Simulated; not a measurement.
# KGa3P3S12: from a guess to a relaxed structure, part 3 of 3

Where does this trial cell of KGa3P3S12 go when cell and atoms are let free?

DFT PBE, scalar-relativistic, plane waves, PAW. Earlier steps stand in the parts before.

## 5. Variant: ecutwfc 22.0 Ry

Input file input.yaml:

```yaml
crystal:
  lattice:
    - [9.1445686, 0.0, 0.0]
    - [0.0, 9.1445686, 0.0]
    - [0.0, 0.0, 9.1445686]
  atoms:
    - { symbol: K, position: [0.5, 0.5, 0.5] }
    - { symbol: Ga, position: [0.0, 0.5, 0.0] }
    - { symbol: Ga, position: [0.5, 0.0, 0.0] }
    - { symbol: Ga, position: [0.0, 0.0, 0.5] }
    - { symbol: P, position: [0.5, 0.0, 0.5] }
    - { symbol: P, position: [0.0, 0.5, 0.5] }
    - { symbol: P, position: [0.5, 0.5, 0.0] }
    - { symbol: S, position: [0.0, 0.5, 0.2654962008] }
    - { symbol: S, position: [0.0, 0.5, 0.7345037992] }
    - { symbol: S, position: [0.7345037992, 0.5, 0.0] }
    - { symbol: S, position: [0.2654962008, 0.5, 0.0] }
    - { symbol: S, position: [0.5, 0.0, 0.2654962008] }
    - { symbol: S, position: [0.5, 0.0, 0.7345037992] }
    - { symbol: S, position: [0.5, 0.7345037992, 0.0] }
    - { symbol: S, position: [0.5, 0.2654962008, 0.0] }
    - { symbol: S, position: [0.7345037992, 0.0, 0.5] }
    - { symbol: S, position: [0.2654962008, 0.0, 0.5] }
    - { symbol: S, position: [0.0, 0.7345037992, 0.5] }
    - { symbol: S, position: [0.0, 0.2654962008, 0.5] }
basis:
  ecutwfc: "22.0 Ry"
kpoints:
  mp_grid: { grid: [4, 4, 4] }
hamiltonian:
  xc: pbe
scf:
  occupations: { method: gaussian, width: 0.1 }
output:
  forces: true
  eigenvalues: true
  stress: true
```

Started as:

```bash
$ dft run input.yaml --threads 1 --pin off --max-ram 2560MiB --backend cpu --events-out ev --progress --plain --runs-dir out
```

Output, shortened:

```text
Warning: basis.ecutwfc = 299.325248705868 eV is below the records' recommended 420 eV, and the density's cutoff is lower with it unless basis.ecutrho_ratio is high enough to keep the records' density cutoff: compare with a run at a higher cutoff
Warning: RAYON_NUM_THREADS=1 ignored (pool sized by the plan → 1); use --threads N
[...]
Pseudopotentials: kind: paw
Pseudopotential: K, paw, valence charge 9, recommended cutoff 420 eV (normal), K.paw
Pseudopotential: Ga, paw, valence charge 13, recommended cutoff 420 eV (normal), Ga.paw
[...]
  atom   2  Ga     0.00000000     0.00000000     0.00000000
  atom   3  Ga     0.00000000    -0.00000000     0.00000000
  atom   4  Ga     0.00000000    -0.00000000     0.00000000
  atom   5  P      0.00000000     0.00000000    -0.00000000
  atom   6  P     -0.00000000     0.00000000    -0.00000000
  atom   7  P      0.00000000     0.00000000     0.00000000
  atom   8  S      0.00000000    -0.00000000     0.01310168
[...]
--- Stress (GPa, compression-positive) ---
        0.053030      -0.000000       0.000000
       -0.000000       0.053030       0.000000
        0.000000       0.000000       0.053030
  P = ⅓ Tr σ = 0.0530 GPa (0.530 kbar)
--- Band table (eV; the first three rows and the last of 10) ---
[...]
```

Run time: 32 s. Hardware: 1 thread of Arm Neoverse V2, shared host; peak memory 0.79 GiB.

```tsv
run	ending	energy change	pressure (GPa)	gap (eV)	force (eV/Å)	cycles	time
step 4	converged	0	0.0	0.00	0.00	-	6.6 min
variant	converged	+34.9 meV/atom	0.1	0.00	0.01	7	32 s
```

Changing the cutoff moves the energy by +34.9 meV/atom. The lower cutoff gives the higher energy: the smaller basis describes the state less well. The log warns that the cutoff is under what these potentials recommend, so the shift is basis error. The variant is not converged in its settings.

## 6. Summary of results

This closing draws on all 3 parts. Changes of volume or cell count from the first structure of part 1.

| quantity | value |
| --- | --- |
| symmetry at the end (tolerance 0.05 Å) | space group Pm-3m (No. 221) |
| conventional cell | a = 9.145 Å, b = 9.145 Å, c = 9.145 Å, α = 90.00°, β = 90.00°, γ = 90.00° |
| volume | 40.25 Å³/atom |
| energy over the elements, black P | +0.34 eV/atom |
| gap on the mesh | none (metal) |

The symmetry goes from space group P4/mmm (No. 123) to space group Pm-3m (No. 221), and the volume per atom grows by 71.2 % from the first guess. With a positive formation energy it can't be a ground state. No finished test with a distortion of lower symmetry is shown, so the end may be a saddle point. The final runs have no spin polarisation, so no magnetic state was tried and one may lie lower. Where forces pass 15 eV/Å atoms stand far too close, the PAW spheres overlap strongly and those numbers are rough.
